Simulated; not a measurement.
# BeCl: a trial structure relaxed

Where does this trial cell of BeCl go when cell and atoms are let free?

Program: an electronic-structure code. Level of theory: DFT PBE, scalar-relativistic, plane waves, PAW. These are calculated values, not measurements.

1 further run of the same task is left out (it didn't finish).

### 1 The structure to begin with

Symmetry: Fm-3m, No. 225, cubic system. The conventional cell has a = 5.304 Å, b = 5.304 Å, c = 5.304 Å, α = 90.00°, β = 90.00°, γ = 90.00°. Around Be (site symmetry m-3m) lie 6 Cl at 2.65 Å. Cl (site symmetry m-3m) is surrounded by 6 Be at 2.65 Å.

Structure file:

```cif
data_structure
_symmetry_space_group_name_H-M 'Fm-3m'
_symmetry_Int_Tables_number 225
_cell_length_a 5.3042
_cell_length_b 5.3042
_cell_length_c 5.3042
_cell_angle_alpha 90.000
_cell_angle_beta 90.000
_cell_angle_gamma 90.000
_cell_volume 149.23
loop_
_atom_site_label
_atom_site_type_symbol
_atom_site_symmetry_multiplicity
_atom_site_Wyckoff_symbol
_atom_site_fract_x
_atom_site_fract_y
_atom_site_fract_z
_atom_site_occupancy
Be1 Be 4 b 0.50000 0.00000 0.00000 1
Cl1 Cl 4 a 0.00000 0.00000 0.00000 1
```

A structure generator made this guess: species swapped into a database cell of KH (Fm-3m, No. 225), with Cl on the K sites and Be on the H sites. Its size is a rough estimate.

### 2 A first look at the guess

File input.yaml:

```yaml
crystal:
  lattice:
    - [0.0, 2.6520924, 2.6520924]
    - [2.6520924, 0.0, 2.6520924]
    - [2.6520924, 2.6520924, 0.0]
  atoms:
    - { symbol: Be, position: [0.5, 0.5, 0.5] }
    - { symbol: Cl, position: [0.0, 0.0, 0.0] }
basis:
  ecutwfc: 420
kpoints:
  mp_grid: { grid: [6, 6, 6] }
hamiltonian:
  xc: pbe
scf:
  occupations: { method: gaussian, width: 0.1 }
  lower_state_search: "off"
output:
  forces: true
  stress: true
  eigenvalues: true
```

Command:

```sh
dft run input.yaml --threads 1 --pin off --max-ram 2560MiB --backend cpu --events-out ev --progress --plain --runs-dir out
```

What it wrote (excerpt; [...] marks lines left out):

```text
[...]
SCF converged after 7 iterations
Free energy (F): -1171.251933 eV
[...]
E sigma→0 (E₀):  -1171.243111 eV
Entropy (-TS):   -0.017644 eV (-8.822 meV/atom)
Fermi energy:    5.926605 eV
[...]
--- Forces (eV/Å), atoms counted from 1 ---
  atom   1  Be     0.00000000    -0.00000000     0.00000000
  atom   2  Cl    -0.00000000     0.00000000     0.00000000
[...]
--- Stress (GPa, compression-positive) ---
       -3.542104       0.000000      -0.000000
        0.000000      -3.542104      -0.000000
        0.000000       0.000000      -3.542104
  P = ⅓ Tr σ = -3.5421 GPa (-35.421 kbar)
--- Band table (eV; the first three rows and the last of 16) ---
  k-point 0: bands = ["-12.1958", "0.9435", "0.9435", "0.9435", "3.6484", "10.8673", "10.8673", "10.8673", "12.4955"]
[...]
```

Wall time 0.67 s (1 thread of Arm Neoverse V1, shared host); peak memory 0.25 GiB.

The probe gives pressure -3.5 GPa, largest force 0.00 eV/Å, gap on this mesh none (metal). The coarse relaxation is skipped.

### 3 Final relaxation

input.yaml, as its differences from that of step 2:

```diff
@@ -11,3 +11,3 @@
 kpoints:
-  mp_grid: { grid: [6, 6, 6] }
+  mp_grid: { grid: [18, 18, 18] }
 hamiltonian:
@@ -16,3 +16,2 @@
   occupations: { method: gaussian, width: 0.1 }
-  lower_state_search: "off"
 output:
@@ -21 +20,10 @@
   eigenvalues: true
+  write_density: true
+  write_potential: true
+  elf: true
+  volumetric_format: npy
+relax:
+  adjacent_minimum: "off"
+  f_tol: 0.01
+  max_steps: 80
+  cell: { stress_tol: 0.05 }
```

Command:

```sh
dft run input.yaml --threads 1 --pin off --max-ram 2560MiB --backend cpu --events-out ev --progress --plain --runs-dir out
```

What it wrote:

```text
Warning: RAYON_NUM_THREADS=1 ignored (pool sized by the plan → 1); use --threads N
Engine: dft, aarch64-unknown-linux-gnu
Pseudopotentials: kind: paw
Pseudopotential: Be, paw, valence charge 2, recommended cutoff 420 eV (normal), Be.paw
Pseudopotential: Cl, paw, valence charge 7, recommended cutoff 420 eV (normal), Cl.paw
Functional definition: PBE
  parameter kappa = 0.804
  parameter beta = 0.06672455060314922
  exchange = pbe_x(kappa = kappa, mu = beta*pi^2/3)
  correlation = pbe_c(beta = beta)
Crystal: 2 atoms, lattice volume = 37.307 Å³
Basis set: ecut = 420 eV, 725 PW (Γ), exchange–correlation on 54×54×54 points (8 copies of the dense FFT grid, shifted against one another)
Bands: 9, of which v1, the nominal top of the filled ones, is band 5 counted from 1 (4 counted from 0)
Symmetry: 48 space group operations
Space group: Fm-3m (ITA 225), of the structure as read, at distance tolerance 3.3e-5 Å
k-points: 195 of 5832
Non-local potential: Be, projectors of the file, l = 0: 2, l = 1: 2, l = 2: 1
Non-local potential: Cl, projectors of the file, l = 0: 2, l = 1: 2, l = 2: 2
PAW form: soft (Blöchl's): semilocal exchange-correlation on the pseudo side does not see the compensation charge
PAW one-centre angular grid: Be, 110 points (default); XC on 64 Gauss nodes
PAW one-centre angular grid: Cl, 110 points (default); XC on 64 Gauss nodes
Initial density: superposition of atomic densities (neutral atoms: chi_scale 0, normalization atom), corrected by the library's trained network
Initial wavefunctions: pseudopotential atomic-orbital guess
Functional: x = pbe(κ = 0.804, μ = 0.2195149727645171), c = pbe(β = 0.06672455060314922)
SCF iter   1: F=—  HF=-1171.286162 eV  |F-HF|=—  |Δ(HF+E_count)|=         —  Δρ=2.22e-3  dr2=2.37e-3  ethr=1.77e-3  ⟨swp⟩=6.4  Hψ=13264  notcnv=0
preconditioner: auto → none  [metal: Δε(μ)=0.007 eV  Ē_g=11.846 eV  σ=0.100 eV  W_gap=0.04  n_scr=8 (ndim 8)  ℏωp=18.2 eV  f_vac=0.000  D(μ)=1.48/eV (n_scr^D=14)  sad-step TF]
SCF iter   2: F=—  HF=-1171.286041 eV  |F-HF|=—  |Δ(HF+E_count)|=   1.21e-4  Δρ=1.48e-3  dr2=1.19e-3  ethr=2.63e-5  ⟨swp⟩=1.0  Hψ=3329  notcnv=0
SCF iter   3: F=—  HF=-1171.286405 eV  |F-HF|=—  |Δ(HF+E_count)|=   3.64e-4  Δρ=1.09e-3  dr2=7.09e-4  ethr=1.32e-5  ⟨swp⟩=2.5  Hψ=2367  notcnv=0
SCF iter   4: F=—  HF=-1171.286181 eV  |F-HF|=—  |Δ(HF+E_count)|=   2.24e-4  Δρ=2.52e-4  dr2=3.66e-5  ethr=7.88e-6  ⟨swp⟩=2.0  Hψ=2474  notcnv=0
SCF iter   5: F=—  HF=-1171.286210 eV  |F-HF|=—  |Δ(HF+E_count)|=   2.92e-5  Δρ=2.18e-4  dr2=2.62e-5  ethr=4.07e-7  ⟨swp⟩=2.0  Hψ=2624  notcnv=0
SCF iter   6: F=—  HF=-1171.286203 eV  |F-HF|=—  |Δ(HF+E_count)|=   7.12e-6  Δρ=8.61e-5  dr2=4.14e-6  ethr=2.91e-7  ⟨swp⟩=1.0  Hψ=1724  notcnv=0
SCF iter   7: F=—  HF=-1171.286202 eV  |F-HF|=—  |Δ(HF+E_count)|=   1.24e-6  Δρ=1.47e-5  dr2=1.15e-7  ethr=4.60e-8  ⟨swp⟩=2.0  Hψ=2603  notcnv=0
SCF iter   8: F=-1171.286202 eV  HF=-1171.286202 eV  |F-HF|=1.43e-9  |Δ(HF+E_count)|=   3.57e-8  Δρ=1.79e-6  dr2=1.75e-9  ethr=1.11e-9  ⟨swp⟩=7.5  Hψ=8203  notcnv=0
SCF 1 converged in 8 iterations: F = -1171.286202 eV  dr2 = 1.75e-9
relax step   1: F+E_penalty+E_count = -1171.28620198 eV  Δ(F+E_penalty+E_count) = +0.000e0 eV  max|allowed force component| = 4.273e-31 eV/Å  Δτ_max = 0.0000 Å  P = -3.640 GPa  Ω = 37.307 Å³  (8 SCF iters, dr2 threshold 1.00e-7 eV, accepted)
Crystal: 2 atoms, lattice volume = 33.619 Å³
Basis set: ecut = 420 eV, 645 PW (Γ), exchange–correlation on 54×54×54 points (8 copies of the dense FFT grid, shifted against one another)
Initial density: handed on by an earlier stage of this run
Initial wavefunctions: those handed on with the density
iter 1 solved again at ethr=1.91e-4 eV; its pass at ethr=3.10e-3 eV (dr2=1.72e-2 eV) is discarded
SCF iter   1: F=—  HF=-1171.346008 eV  |F-HF|=—  |Δ(HF+E_count)|=         —  Δρ=5.06e-3  dr2=1.50e-2  ethr=1.91e-4  ⟨swp⟩=1.0  Hψ=14769  notcnv=0
preconditioner: auto → none  [metal: Δε(μ)=0.006 eV  Ē_g=12.354 eV  σ=0.100 eV  W_gap=0.04  n_scr=8 (ndim 8)  ℏωp=19.2 eV  f_vac=0.000  D(μ)=1.49/eV (n_scr^D=14)]
SCF iter   2: F=—  HF=-1171.341808 eV  |F-HF|=—  |Δ(HF+E_count)|=   4.20e-3  Δρ=1.95e-3  dr2=1.47e-3  ethr=1.66e-4  ⟨swp⟩=2.8  Hψ=2989  notcnv=0
SCF iter   3: F=—  HF=-1171.341546 eV  |F-HF|=—  |Δ(HF+E_count)|=   2.63e-4  Δρ=7.35e-4  dr2=2.35e-4  ethr=1.63e-5  ⟨swp⟩=2.0  Hψ=2480  notcnv=0
SCF iter   4: F=—  HF=-1171.341545 eV  |F-HF|=—  |Δ(HF+E_count)|=   8.52e-7  Δρ=3.17e-4  dr2=4.46e-5  ethr=2.61e-6  ⟨swp⟩=1.0  Hψ=1755  notcnv=0
SCF iter   5: F=—  HF=-1171.341544 eV  |F-HF|=—  |Δ(HF+E_count)|=   7.93e-7  Δρ=6.47e-5  dr2=1.85e-6  ethr=4.96e-7  ⟨swp⟩=1.6  Hψ=1921  notcnv=0
SCF iter   6: F=-1171.341544 eV  HF=-1171.341544 eV  |F-HF|=1.61e-9  |Δ(HF+E_count)|=   1.61e-7  Δρ=6.22e-6  dr2=1.75e-8  ethr=2.22e-9  ⟨swp⟩=9.5  Hψ=12587  notcnv=0
the search or the solves at the SCF's close seem to have found levels that the self-consistency loop had missed (the run counts 2). By its estimate they hold under 1e-12 electrons; where the run keeps them, the occupations were computed again with them
SCF 2 converged in 6 iterations: F = -1171.341544 eV  dr2 = 1.75e-8
relax step   2: F+E_penalty+E_count = -1171.34154444 eV  Δ(F+E_penalty+E_count) = -5.534e-2 eV  max|allowed force component| = 1.413e-30 eV/Å  Δτ_max = 0.0000 Å  P = -0.927 GPa  Ω = 33.619 Å³  energy of the carried Pulay correction = +1.557e-4 eV  (6 SCF iters, dr2 threshold 2.00e-7 eV, accepted)
Crystal: 2 atoms, lattice volume = 32.522 Å³
Basis set: ecut = 420 eV, 609 PW (Γ), exchange–correlation on 54×54×54 points (8 copies of the dense FFT grid, shifted against one another)
iter 1 solved again at ethr=1.96e-5 eV; its pass at ethr=3.10e-3 eV (dr2=1.77e-3 eV) is discarded
SCF iter   1: F=—  HF=-1171.345003 eV  |F-HF|=—  |Δ(HF+E_count)|=         —  Δρ=1.76e-3  dr2=1.69e-3  ethr=1.96e-5  ⟨swp⟩=1.0  Hψ=14621  notcnv=0
preconditioner: auto → none  [metal: Δε(μ)=0.019 eV  Ē_g=12.590 eV  σ=0.100 eV  W_gap=0.10  n_scr=8 (ndim 8)  ℏωp=19.5 eV  f_vac=0.000  D(μ)=1.59/eV (n_scr^D=14)]
SCF iter   2: F=—  HF=-1171.344524 eV  |F-HF|=—  |Δ(HF+E_count)|=   4.79e-4  Δρ=6.56e-4  dr2=1.59e-4  ethr=1.87e-5  ⟨swp⟩=2.6  Hψ=2520  notcnv=0
SCF iter   3: F=—  HF=-1171.344495 eV  |F-HF|=—  |Δ(HF+E_count)|=   2.90e-5  Δρ=2.54e-4  dr2=2.61e-5  ethr=1.77e-6  ⟨swp⟩=2.0  Hψ=2477  notcnv=0
SCF iter   4: F=—  HF=-1171.344496 eV  |F-HF|=—  |Δ(HF+E_count)|=   3.19e-7  Δρ=1.12e-4  dr2=5.18e-6  ethr=2.90e-7  ⟨swp⟩=1.0  Hψ=1755  notcnv=0
SCF iter   5: F=—  HF=-1171.344496 eV  |F-HF|=—  |Δ(HF+E_count)|=   1.54e-8  Δρ=2.34e-5  dr2=2.23e-7  ethr=5.76e-8  ⟨swp⟩=1.6  Hψ=1913  notcnv=0
SCF iter   6: F=-1171.344496 eV  HF=-1171.344496 eV  |F-HF|=1.44e-10  |Δ(HF+E_count)|=   1.77e-8  Δρ=2.33e-6  dr2=2.30e-9  ethr=2.22e-9  ⟨swp⟩=8.3  Hψ=11627  notcnv=0
SCF 3 converged in 6 iterations: F = -1171.344496 eV  dr2 = 2.30e-9
relax step   3: F+E_penalty+E_count = -1171.34449556 eV  Δ(F+E_penalty+E_count) = -2.951e-3 eV  max|allowed force component| = 3.164e-31 eV/Å  Δτ_max = 0.0000 Å  P = +0.087 GPa  Ω = 32.522 Å³  energy of the carried Pulay correction = +2.052e-4 eV  (6 SCF iters, dr2 threshold 2.00e-7 eV, accepted)
Crystal: 2 atoms, lattice volume = 32.613 Å³
iter 1 solved again at ethr=1.44e-7 eV; its pass at ethr=3.10e-3 eV (dr2=1.30e-5 eV) is discarded
SCF iter   1: F=—  HF=-1171.344523 eV  |F-HF|=—  |Δ(HF+E_count)|=         —  Δρ=1.50e-4  dr2=1.24e-5  ethr=1.44e-7  ⟨swp⟩=1.6  Hψ=13429  notcnv=0
preconditioner: auto → none  [metal: Δε(μ)=0.005 eV  Ē_g=12.611 eV  σ=0.100 eV  W_gap=0.03  n_scr=8 (ndim 8)  ℏωp=19.5 eV  f_vac=0.000  D(μ)=1.58/eV (n_scr^D=14)]
SCF iter   2: F=—  HF=-1171.344516 eV  |F-HF|=—  |Δ(HF+E_count)|=   6.98e-6  Δρ=5.50e-5  dr2=1.12e-6  ethr=1.37e-7  ⟨swp⟩=2.6  Hψ=2526  notcnv=0
SCF iter   3: F=—  HF=-1171.344516 eV  |F-HF|=—  |Δ(HF+E_count)|=   1.85e-7  Δρ=2.14e-5  dr2=1.84e-7  ethr=1.25e-8  ⟨swp⟩=2.0  Hψ=2489  notcnv=0
SCF iter   4: F=—  HF=-1171.344516 eV  |F-HF|=—  |Δ(HF+E_count)|=   2.82e-9  Δρ=8.76e-6  dr2=3.16e-8  ethr=2.04e-9  ⟨swp⟩=1.0  Hψ=1755  notcnv=0
SCF iter   5: F=-1171.344516 eV  HF=-1171.344516 eV  |F-HF|=1.05e-11  |Δ(HF+E_count)|=  4.79e-10  Δρ=1.64e-6  dr2=1.10e-9  ethr=2.08e-10  ⟨swp⟩=6.4  Hψ=7174  notcnv=0
SCF 4 converged in 5 iterations: F = -1171.344516 eV  dr2 = 1.10e-9
relax step   4: F+E_penalty+E_count = -1171.34451622 eV  Δ(F+E_penalty+E_count) = -2.066e-5 eV  max|allowed force component| = 2.547e-31 eV/Å  Δτ_max = 0.0000 Å  P = +0.001 GPa  Ω = 32.613 Å³  energy of the carried Pulay correction = +2.011e-4 eV  (5 SCF iters, dr2 threshold 1.87e-8 eV, accepted)
Basis set: ecut = 420 eV, 609 PW (Γ), exchange–correlation on 48×48×48 points (8 copies of the dense FFT grid, shifted against one another)
Initial wavefunctions: pseudopotential atomic-orbital guess (no wavefunctions were taken with the density)
iter 1 solved again at ethr=2.77e-6 eV; its pass at ethr=3.10e-3 eV (dr2=2.49e-4 eV) is discarded
SCF iter   1: F=—  HF=-1171.344371 eV  |F-HF|=—  |Δ(HF+E_count)|=         —  Δρ=2.66e-5  dr2=2.42e-8  ethr=2.77e-6  ⟨swp⟩=1.9  Hψ=17027  notcnv=0
eigensolver tolerance schedule: the retry pair's looser diagonalisation over-reported the residual by 10289.13 of it (diagonalisation noise at an unbounded share of the residual, at the tolerance the schedule requests for it); recorded, not acted on — ethr = c·dr2/N_el stays at c = 1.0e-1
preconditioner: auto → none  [metal: Δε(μ)=0.005 eV  Ē_g=12.609 eV  σ=0.100 eV  W_gap=0.03  n_scr=8 (ndim 8)  ℏωp=19.5 eV  f_vac=0.000  D(μ)=1.58/eV (n_scr^D=14)]
SCF iter   2: F=—  HF=-1171.344383 eV  |F-HF|=—  |Δ(HF+E_count)|=   1.23e-5  Δρ=1.40e-5  dr2=7.18e-9  ethr=2.69e-10  ⟨swp⟩=2.8  Hψ=3112  notcnv=0
SCF iter   3: F=—  HF=-1171.344384 eV  |F-HF|=—  |Δ(HF+E_count)|=   1.17e-7  Δρ=4.07e-6  dr2=1.30e-9  ethr=7.98e-11  ⟨swp⟩=2.0  Hψ=2657  notcnv=0
SCF iter   4: F=—  HF=-1171.344384 eV  |F-HF|=—  |Δ(HF+E_count)|=   9.57e-9  Δρ=3.25e-7  dr2=2.61e-11  ethr=1.45e-11  ⟨swp⟩=2.0  Hψ=2507  notcnv=0
SCF iter   5: F=-1171.344384 eV  HF=-1171.344384 eV  |F-HF|=9.09e-13  |Δ(HF+E_count)|=  7.96e-12  Δρ=8.91e-8  dr2=1.56e-12  ethr=1.00e-12  ⟨swp⟩=5.0  Hψ=5908  notcnv=0
SCF 5 converged in 5 iterations: F = -1171.344384 eV  dr2 = 1.56e-12
relax step   5: F+E_penalty+E_count = -1171.34438356 eV  Δ(F+E_penalty+E_count) = +1.327e-4 eV  max|allowed force component| = 2.547e-31 eV/Å  Δτ_max = 0.0000 Å  P = -0.003 GPa  Ω = 32.613 Å³  stress off target by 2.59e-3 GPa  SCF on the basis re-selected at this cell (its energy is not comparable with the rows above)  (5 SCF iters)
basis re-selected at this cell: Δ(F+E_penalty+E_count) = +1.327e-4 eV, ΔP = -0.004 GPa vs the last step (what re-selecting the basis moved, of the pressure what is left beyond the Pulay correction that the steps carried, after the strain that the cell walked since its last selection, with what the two solves' SCF thresholds leave and, on support functions, any second-order correction that the steps lacked; it is no measure of the basis error at this ecutwfc). The dense FFT grid was sized anew with the basis: this SCF ran on 24×24×24 points, the steps before it on 27×27×27, so part of this shift can come from that change (see relax.cell in the input reference). This SCF's stress stands 2.59e-3 GPa from its target on what of the cell is left free (relax.cell.stress_tol is 5.00e-2 GPa) and its largest allowed force component is 2.55e-31 eV/Å (relax.f_tol is 1.00e-2 eV/Å): within both
SCF converged after 5 iterations
Free energy (F): -1171.344384 eV
Harris-Foulkes:  -1171.344384 eV  (|F-HF|=9.09e-13)
Internal energy: -1171.336476 eV  (E = F + TS)
E sigma→0 (E₀):  -1171.340430 eV
Entropy (-TS):   -0.007907 eV (-3.954 meV/atom)
Fermi energy:    7.596612 eV
--- Per-component energies (eV) ---
  E_band       = -11.540118
  E_kinetic    = 175.506546
  E_local      = -216.274586  (includes V_loc(G=0)·N_el)
  E_nonlocal   = 34.308909
  E_hartree    = 66.328121
  E_xc         = -124.537659
  E_vxc        = -139.881972  (∫ρ·V_xc dr)
  E_paw        = -718.387808  (= ΣΔE_a)
  E_vpaw       = 2.144636  (= ΣTr[D̂ρ^β])
  E_aug_tail   = 0.000091  (compensation charges beyond the density's cutoff)
  E_ewald      = -388.280089
  E_smearing   = -0.007907  (= −TS)
  E_closure    = 0.000000  (closes the sum)
  Σ components = -1171.344384   (vs F -1171.344384, Δ=0.00e0)
--- Forces (eV/Å), atoms counted from 1 ---
  atom   1  Be     0.00000000    -0.00000000    -0.00000000
  atom   2  Cl    -0.00000000     0.00000000    -0.00000000
  max |Σ_I F_I| component: 3.45e-31 eV/Å
--- Stress (GPa, compression-positive) ---
       -0.002591      -0.000000      -0.000000
        0.000000      -0.002591       0.000000
       -0.000000       0.000000      -0.002591
  P = ⅓ Tr σ = -0.0026 GPa (-0.026 kbar)
--- Band table (eV; the first three rows and the last of 195) ---
  k-point 0: bands = ["-11.5425", "2.0799", "2.0799", "2.0799", "5.5281", "12.8489", "12.8489", "12.8489", "13.7582"]
  k-point 1: bands = ["-11.5222", "1.8841", "2.0739", "2.0739", "5.7116", "12.5514", "12.5613", "12.5613", "13.8919"]
  k-point 2: bands = ["-11.4628", "1.4017", "2.0569", "2.0569", "6.1506", "11.9717", "11.9717", "12.0148", "14.1907"]
  k-point 194: bands = ["-10.4778", "-0.5327", "-0.2004", "0.4603", "7.4920", "9.8562", "11.6367", "12.0860", "15.2327"]
--- Relaxed structure (4 steps of the walk, 4 accepted, 1 SCFs on fresh bases) ---
  F+E_penalty+E_count = -1171.34438356 eV   max|allowed force component| = 2.547e-31 eV/Å   (the final SCF, on the basis selected at the relaxed cell)
  cell:  # Å, volume = 32.6130 Å³
    - [-1.7196880611022627e-34, 2.5358305636297698, 2.5358305636297698]
    - [2.5358305636297698, -2.3566095652142106e-33, 2.5358305636297698]
    - [2.5358305636297698, 2.5358305636297698, -1.6241498354854693e-33]
  atoms:
    - { symbol: Be, position: [0.5, 0.5, 0.5] }
    - { symbol: Cl, position: [-1.3237886411591825e-36, 1.7020139672080788e-36, 1.7020139672040797e-36] }
```

It took 23 s on 1 thread of Arm Neoverse V1, shared host; peak memory 0.36 GiB.

The steps of the relaxation:

| step | energy from step 1 (eV/cell) | largest force component (eV/Å) | pressure (GPa) | volume (Å³) |
| --- | --- | --- | --- | --- |
| 1 | 0.0000 | 0.0000 | -3.64 | 37.31 |
| 2 | -0.0553 | 0.0000 | -0.93 | 33.62 |
| 3 | -0.0583 | 0.0000 | 0.09 | 32.52 |
| 4 | -0.0583 | 0.0000 | 0.00 | 32.61 |
| 5 | -0.0582 | 0.0000 | 0.00 | 32.61 |

Step 1 is the start. Step 5 repeats the geometry before it on a plane-wave basis chosen anew for that cell, so its energy need not be comparable with the rows above.

Lengths and angles in the start's conventional setting:

|  | before | after | change |
| --- | --- | --- | --- |
| a (Å) | 5.304 | 5.072 | -4.4 % |
| b (Å) | 5.304 | 5.072 | -4.4 % |
| c (Å) | 5.304 | 5.072 | -4.4 % |
| volume (Å³/atom) | 18.65 | 16.31 | -12.6 % |
| shortest distance (Å) | 2.652 | 2.536 | -4.4 % |
| space group (0.01 Å) | Fm-3m | Fm-3m | same |

The run keeps the 48 symmetry operations of the start, so it could not have lowered the symmetry.

Axes a, b and c in the maps are those of this run's conventional cell (a, b, c = 5.072, 5.072, 5.072 Å).

Density in a lattice plane of the grid's cell (edges 5.07 and 5.07 Å, at 0.000 of the third edge), which holds Be and Cl.

Values in e/Å³, 12 rows by 12 columns:
```
 1.57  1.64  0.69  0.23  0.16  0.16  0.13  0.16  0.16  0.23  0.69  1.64
 0.99  0.69  0.28  0.12  0.11  0.16  0.19  0.16  0.11  0.12  0.28  0.69
 0.30  0.23  0.12  0.08  0.12  0.23  0.30  0.23  0.12  0.08  0.12  0.23
 0.19  0.16  0.11  0.12  0.28  0.69  0.99  0.69  0.28  0.12  0.11  0.16
 0.13  0.16  0.16  0.23  0.69  1.64  1.57  1.64  0.69  0.23  0.16  0.16
 0.04  0.13  0.19  0.30  0.99  1.57 -0.24  1.57  0.99  0.30  0.19  0.13
 0.13  0.16  0.16  0.23  0.69  1.64  1.57  1.64  0.69  0.23  0.16  0.16
 0.19  0.16  0.11  0.12  0.28  0.69  0.99  0.69  0.28  0.12  0.11  0.16
 0.30  0.23  0.12  0.08  0.12  0.23  0.30  0.23  0.12  0.08  0.12  0.23
 0.99  0.69  0.28  0.12  0.11  0.16  0.19  0.16  0.11  0.12  0.28  0.69
 1.57  1.64  0.69  0.23  0.16  0.16  0.13  0.16  0.16  0.23  0.69  1.64
-0.24  1.57  0.99  0.30  0.19  0.13  0.04  0.13  0.19  0.30  0.99  1.57
```
Columns run along the first of these edges and rows up along the second, over one cell in 12 and 12 even steps from the bottom left corner. Atoms in the plane (fractional): Be at (0.00, 0.50), Be at (0.50, 1.00), Cl at (0.00, 0.00), Cl at (0.50, 0.50).

ELF in the same plane.

Ten even steps from '0' (0.00) to '9' (0.87):
```
569998656520002565689996
999987445543334554478999
999874223467776432247899
988642112356665321124688
765321012356765321012356
665321124688988642112356
776432247899999874223467
334554478999999987445543
002565689996569998656520
001576789984248998767510
002565689996569998656520
334554478999999987445543
776432247899999874223467
665321124688988642112356
765321012356765321012356
988642112356665321124688
999874223467776432247899
999987445543334554478999
569998656520002565689996
248998767510001576789984
```
Columns run along the first of these edges and rows up along the second, over one cell in 24 and 20 even steps from the bottom left corner. Atoms in the plane (fractional): Be at (0.00, 0.50), Be at (0.50, 1.00), Cl at (0.00, 0.00), Cl at (0.50, 0.50).

Both are smooth fields of the valence electrons: close to the nuclei they are not physical.

Outside the cores ELF peaks at 0.87 in the shell around Cl, 0.8 Å from Cl; 0.67 in the shell around Be, 0.8 Å from Be.

(Part 1 of 2 ends here.)
